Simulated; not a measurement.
# MnPt (P4/mmm): exchange couplings and spin waves

How strongly are the moments of MnPt (P4/mmm) coupled, and at what temperature would they order?

Computed with an electronic-structure code (DFT PBE, scalar-relativistic, plane waves, PAW, unless a step's input says otherwise).

1 further run of the same task is left out (set aside as unsound or not needed).

## 1. The starting structure

The structure is tetragonal, space group P4/mmm (No. 123). Conventional cell: a = 2.830 Å, b = 2.830 Å, c = 3.660 Å, α = 90.00°, β = 90.00°, γ = 90.00°. Mn (site symmetry 4/mmm) has 8 Pt at 2.71 Å and 4 Mn at 2.83 Å as nearest neighbours. Around Pt (site symmetry 4/mmm) lie 8 Mn at 2.71 Å and 4 Pt at 2.83 Å.

Coordinates:

```
CELL_PARAMETERS angstrom
2.83000 0.00000 0.00000
0.00000 2.83000 0.00000
0.00000 0.00000 3.66000
ATOMIC_POSITIONS crystal
Mn 0.00000 0.00000 0.00000
Pt 0.50000 0.50000 0.50000
```

The cell is the deposited one, not relaxed. At PBE, an earlier run found 4.77 GPa for this cell of 14.656 Å³/atom (12×12×10 mesh), a metal on this mesh, moments in the atoms' spheres Mn 3.76; Pt 0.39 μB. The cell is compressed at this level.

## 2. Exchange couplings, spin waves and anisotropy by the force theorem

input.yaml reads:

```yaml
crystal:
  lattice:
    - [2.8300008367, 0.0, 0.0]
    - [0.0, 2.8300008367, 0.0]
    - [0.0, 0.0, 3.6600010822]
  atoms:
    - { symbol: Mn, position: [0.0, 0.0, 0.0], spin: 4.14 }
    - { symbol: Pt, position: [0.5, 0.5, 0.5] }
basis:
  ecutwfc: 420
  ecutrho_ratio: 4
kpoints:
  mp_grid: { grid: [10, 10, 8] }
  band_path:
    path:
      - [[0.0, 0.0, 0.0], [0.0, 0.5, 0.0], [0.5, 0.5, 0.0], [0.0, 0.0, 0.0], [0.0, 0.0, 0.5], [0.0, 0.5, 0.5], [0.5, 0.5, 0.5], [0.0, 0.0, 0.5]]
      - [[0.0, 0.5, 0.0], [0.0, 0.5, 0.5]]
      - [[0.5, 0.5, 0.0], [0.5, 0.5, 0.5]]
    npoints: 6
hamiltonian:
  xc: pbe
scf:
  occupations: { method: gaussian, width: 0.05 }
  lower_state_search: "off"
output:
  forces: true
  stress: true
  eigenvalues: true
  populations: true
  eigenstates:
    nscf_kmesh: { grid: [10, 10, 8] }
    top_band: c38
    exchange_couplings: { magnetic: [{ site: 0 }] }
    magnetocrystalline_anisotropy: {}
magnetization:
  spin_polarized: true
checkpoint:
  read: start.run
  write: ck
  compress: false
  write_wavefunctions: false
  write_every: 100000
```

The run starts from a saved state of the same cell, the folder start.run.

Launch:

```sh
$ dft run input.yaml --threads 4 --pin off --max-ram 9216MiB --backend cpu --events-out ev --progress --plain --runs-dir out
```

Output:

```text
Warning: checkpoint.read: spin seed differs: saved dc934aeeb8f2…, current 70aa850c08f4…; the loaded state replaces the seed-built initial guess (but the starting_ns of a DFT+U solve that opens without the state's occupation matrices), so the run may converge into the producing seed's basin, or, where the symmetry group that follows from this deck's starting moments and starting_ns does not hold the saved magnetisation, lose that magnetisation at its first build. Where atoms have moved since the state was saved, this difference can also decide whether moments are moved with them. A self-consistent run of this deck without the state starts from its starting moments and, under a DFT+U term, its starting_ns
Warning: RAYON_NUM_THREADS=4 ignored (pool sized by the plan → 4); use --threads N
Engine: dft, aarch64-unknown-linux-gnu
Pseudopotentials: kind: paw
Pseudopotential: Mn, paw, valence charge 15, recommended cutoff 420 eV (normal), Mn.paw
Pseudopotential: Pt, paw, valence charge 18, recommended cutoff 420 eV (normal), Pt.paw
Functional definition: PBE
  parameter kappa = 0.804
  parameter beta = 0.06672455060314922
  exchange = pbe_x(kappa = kappa, mu = beta*pi^2/3)
  correlation = pbe_c(beta = beta)
Crystal: 2 atoms, lattice volume = 29.313 Å³
Basis set: ecut = 420 eV, 545 PW (Γ), exchange–correlation on 40×40×50 points (8 copies of the dense FFT grid, shifted against one another)
Bands: 23, of which v1, the nominal top of the filled ones, is band 17 counted from 1 (16 counted from 0)
Symmetry: 16 space group operations
Space group: P4/mmm (ITA 123), of the structure as read, at distance tolerance 3.1e-5 Å
Magnetic group: BNS 123.339 (UNI 999), of the structure as read, at distance tolerance 3.1e-5 Å
k-points: 105 of 800
Non-local potential: Mn, projectors of the file, l = 0: 3, l = 1: 2, l = 2: 3, l = 3: 1
Non-local potential: Pt, projectors of the file, l = 0: 3, l = 1: 2, l = 2: 2, l = 3: 1
PAW form: soft (Blöchl's): semilocal exchange-correlation on the pseudo side does not see the compensation charge
PAW one-centre angular grid: Mn, 590 points (default); XC on 64 Gauss nodes
PAW one-centre angular grid: Pt, 590 points (default); XC on 64 Gauss nodes
Initial density: read from a saved state, or passed on in memory by an earlier SCF of this step, an earlier step, the calling program or the single point that the run made first
Stability of the state it starts from, as read at its close in the collinear treatment: not read negative (Ritz values of 1 − χ₀K, real part plus size of imaginary part, from 0.79 to 1.2, by its mixing steps under the symmetry group of the SCF that read it); its run was given moments
Starting moments: Σ|m| = 4.14 μB on 1 of 2 sites; this step starts from the density that it was given
Initial wavefunctions: pseudopotential atomic-orbital guess
Functional: x = pbe(κ = 0.804, μ = 0.2195149727645171), c = pbe(β = 0.06672455060314922)
iter 1 solved again at ethr=1.56e-6 eV; its pass at ethr=3.10e-3 eV (dr2=5.14e-4 eV) is discarded
SCF iter   1: F=—  HF=-16422.469913 eV  |F-HF|=—  |Δ(HF+E_count)|=         —  Δρ=2.26e-3 (↑2.01e-3 ↓2.26e-3)  dr2=4.51e-4  dr2_m=1.12e-3  M=4.184 μB ∫|m|=4.280 μB  β_m=0.30  ethr=1.56e-6  ⟨swp⟩=2.2  Hψ=28608  notcnv=0
preconditioner: auto → none  [metal: Δε(μ)=0.033 eV  Ē_g=9.262 eV  σ=0.050 eV  W_gap=0.33  n_scr=6 (ndim 8)  ℏωp=28.3 eV  f_vac=0.000  D(μ)=0.73/eV (n_scr^D=2)]
SCF iter   2: F=—  HF=-16422.470037 eV  |F-HF|=—  |Δ(HF+E_count)|=   1.24e-4  Δρ=1.78e-3 (↑1.78e-3 ↓1.37e-3)  dr2=2.87e-4  dr2_m=5.94e-4  M=4.184 μB ∫|m|=4.280 μB  β_m=0.46  ethr=1.37e-6  ⟨swp⟩=2.1  Hψ=6154  notcnv=0
SCF iter   3: F=—  HF=-16422.470281 eV  |F-HF|=—  |Δ(HF+E_count)|=   2.44e-4  Δρ=1.65e-3 (↑6.40e-4 ↓1.65e-3)  dr2=1.25e-3  dr2_m=2.04e-4  M=4.181 μB ∫|m|=4.277 μB  β_m=0.46  ethr=8.69e-7  ⟨swp⟩=2.0  Hψ=7743  notcnv=0
SCF iter   4: F=—  HF=-16422.470195 eV  |F-HF|=—  |Δ(HF+E_count)|=   8.65e-5  Δρ=3.63e-4 (↑3.63e-4 ↓1.61e-4)  dr2=1.47e-5  dr2_m=1.64e-5  M=4.180 μB ∫|m|=4.276 μB  β_m=0.44  ethr=8.69e-7  ⟨swp⟩=2.2  Hψ=7154  notcnv=0
SCF iter   5: F=—  HF=-16422.470191 eV  |F-HF|=—  |Δ(HF+E_count)|=   3.33e-6  Δρ=8.67e-5 (↑6.69e-5 ↓8.67e-5)  dr2=9.05e-7  dr2_m=1.12e-6  M=4.180 μB ∫|m|=4.276 μB  β_m=0.56  ethr=4.47e-8  ⟨swp⟩=2.0  Hψ=6859  notcnv=0
SCF iter   6: F=—  HF=-16422.470191 eV  |F-HF|=—  |Δ(HF+E_count)|=   1.40e-7  Δρ=2.74e-5 (↑2.51e-5 ↓2.74e-5)  dr2=3.26e-8  dr2_m=1.68e-7  M=4.180 μB ∫|m|=4.276 μB  β_m=0.74  ethr=3.03e-10  ⟨swp⟩=3.0  Hψ=18021  notcnv=0
SCF iter   7: F=-16422.470191 eV  HF=-16422.470191 eV  |F-HF|=2.87e-10  |Δ(HF+E_count)|=   7.92e-8  Δρ=2.19e-6 (↑2.14e-6 ↓2.19e-6)  dr2=6.40e-10  dr2_m=1.07e-9  M=4.180 μB ∫|m|=4.276 μB  ethr=9.86e-11  ⟨swp⟩=3.6  Hψ=15169  notcnv=0
SCF 1 converged in 7 iterations: F = -16422.470191 eV  dr2 = 6.40e-10
NSCF: frozen V_eff on 57 k-points
NSCF: frozen V_eff on 105 k-points
Magnetocrystalline anisotropy: 0 of 105 k-points coupled
Magnetocrystalline anisotropy: 64 of 105 k-points coupled
Magnetocrystalline anisotropy: 105 of 105 k-points coupled
Exchange couplings: 0 of 2 parts done
Exchange couplings: 1 of 2 parts done
Exchange couplings: 0 of 5 parts done
Exchange couplings: 1 of 5 parts done
Exchange couplings: 2 of 5 parts done
Exchange couplings: 3 of 5 parts done
Exchange couplings: 4 of 5 parts done
SCF converged after 7 iterations
Magnetization: 4.1799 μB (18.5900 up, 14.4100 down)
Absolute magnetization: 4.2765 μB (∫|ρ↑−ρ↓|, with the PAW one-centre terms)
Spin contamination: 0.0896 ħ² per cell (⟨S²⟩ above its minimum at these occupations)
Per-site moments (μB) at R_I (Å): [(3.727112355864385, 1.1185790990474562), (0.37706028461213803, 1.1185790990474562)]
Free energy (F): -16422.470191 eV
Harris-Foulkes:  -16422.470191 eV  (|F-HF|=2.87e-10)
Internal energy: -16422.469364 eV  (E = F + TS)
E sigma→0 (E₀):  -16422.469778 eV
Entropy (-TS):   -0.000828 eV (-0.414 meV/atom)
Fermi energy:    19.399426 eV
--- Per-component energies (eV) ---
  E_band       = -370.137920
  E_kinetic    = 939.577012
  E_local      = -3342.943504  (includes V_loc(G=0)·N_el)
  E_nonlocal   = 446.620054
  E_hartree    = 1313.274845
  E_xc         = -375.012088
  E_vxc        = -447.700328  (∫ρ·V_xc dr)
  E_paw        = -10757.441497  (= ΣΔE_a)
  E_vpaw       = -592.242670  (= ΣTr[D̂ρ^β])
  E_aug_tail   = 0.000181  (compensation charges beyond the density's cutoff)
  E_ewald      = -4646.544367
  E_smearing   = -0.000828  (= −TS)
  E_closure    = 0.000000  (closes the sum)
  Σ components = -16422.470191   (vs F -16422.470191, Δ=0.00e0)
--- Forces (eV/Å), atoms counted from 1 ---
  atom   1  Mn     0.00000000     0.00000000     0.00000000
  atom   2  Pt     0.00000000    -0.00000000     0.00000000
  max |Σ_I F_I| component: 4.44e-29 eV/Å
--- Stress (GPa, compression-positive) ---
        5.961519       0.000000       0.000000
        0.000000       5.961519       0.000000
        0.000000       0.000000       0.447878
  P = ⅓ Tr σ = 4.1236 GPa (41.236 kbar)
--- Band table (eV; the first three rows and the last of 210) ---
  k-point 0 ↑: bands = ["-79.0780", "-61.5808", "-33.3150", "-33.2427", "-33.2427", "-30.2920", "-30.2787", "-30.2787", "10.1229", "13.3818", "13.5485", "16.1457", "16.1457", "16.8002", "17.4538", "18.0770", "18.9992", "19.3272", "19.3272", "22.3303", "29.6903", "29.8736", "29.8736"]
  k-point 1 ↑: bands = ["-79.0780", "-61.5808", "-33.3149", "-33.2423", "-33.2423", "-30.2945", "-30.2791", "-30.2791", "10.3301", "13.4700", "13.6217", "16.2183", "16.2183", "16.6883", "17.5058", "17.9937", "18.9371", "19.1212", "19.1212", "21.3566", "30.3142", "30.3142", "30.9012"]
  k-point 2 ↑: bands = ["-79.0780", "-61.5808", "-33.3145", "-33.2414", "-33.2414", "-30.3006", "-30.2802", "-30.2802", "10.9149", "13.6865", "13.8227", "16.3952", "16.4353", "16.4353", "17.6542", "17.7632", "18.6075", "18.6075", "18.7640", "19.5104", "31.5154", "31.5154", "33.3206"]
  k-point 104 ↓: bands = ["-78.8187", "-57.4863", "-33.1235", "-33.1235", "-32.9906", "-26.3818", "-26.3818", "-26.3012", "14.0866", "15.0097", "15.0097", "17.9674", "18.0019", "18.6760", "18.6760", "19.9310", "21.5484", "22.5394", "26.5720", "27.2373", "27.2373", "28.5630", "28.5630"]
--- Löwdin populations: 2 sites ---
  site symbol       q [e]    m [muB]
     0     Mn     14.5181     3.8817
     1     Pt     18.1025     0.3585
  spilling = 0.011497 (of n_electrons = 33.000000)
```

Wall time 74 s (4 threads of Arm Neoverse V2, shared host); peak memory 0.98 GiB.

Result: volume 14.656 Å³/atom, pressure 4.12 GPa, a metal on this mesh, moments in the atoms' spheres Mn 3.73; Pt 0.38 μB.

The couplings, shell by shell. The energy is minus the sum of J e_i·e_j over ordered pairs of unit vectors, so each pair counts twice and positive J favours parallel moments:

```csv
atom,partner,distance (Å),neighbours,J (meV)
Mn1,Mn1,2.83,4,-34.783
Mn1,Mn1,3.66,2,25.924
Mn1,Mn1,4.00,4,-2.920
Mn1,Mn1,4.63,8,-2.726
Mn1,Mn1,5.42,8,-4.784
Mn1,Mn1,5.66,4,1.432
Mn1,Mn1,6.33,8,0.494
Mn1,Mn1,6.74,8,-0.914
Mn1,Mn1,7.31,16,-0.429
Mn1,Mn1,7.32,2,-6.632
Mn1,Mn1,7.85,8,-0.863
Mn1,Mn1,8.00,4,0.609
Mn1,Mn1,8.34,8,0.482
Mn1,Mn1,8.49,4,0.097
```

Spin-wave energies at the named points (meV):

```csv
point,modes
Γ,0.00
X,-229.81
M,-307.04
Γ,0.00
Z,-17.17
R,-92.82
A,-254.29
Z,-17.17
X,-229.81
R,-92.82
M,-307.04
A,-254.29
```

Anisotropy by the force theorem, counted from the first direction:

```csv
direction,energy (meV/cell),spread over meshes (meV/cell)
"(0.00, 0.00, 1.00)",0.0000,0.000
"(1.00, 0.00, 0.00)",5.2629,2.177
"(0.71, 0.71, 0.00)",5.0878,2.382
"(0.71, 0.00, 0.71)",2.4672,1.428
```

## 3. Outcome

| quantity | value |
| --- | --- |
| strongest shell | Mn–Mn at 2.83 Å, J = -34.783 meV × 4 |
| highest spin wave on the path | 0.6 meV |
| mean-field ordering temperature | 1217 K at q = (0.40, -0.50, 0.00) |
| easy direction | (0.00, 0.00, 1.00) |
| anisotropy energy | 5.263 meV/cell |

**Reading.** The shell that weighs most is Mn–Mn at 2.83 Å and favours opposed moments. A spin-wave branch goes negative, so this collinear order is unstable against turning the moments. Mean-field theory leaves out fluctuations and tends to put the ordering too high. The program gives no random-phase temperature (state not lowest). The couplings belong to the order typed, which need not be the compound's real one. The easy direction is (0.00, 0.00, 1.00), 5.263 meV per cell under the hardest one tried. Spin–orbit coupling enters the anisotropy alone, not the self-consistent state or the couplings.
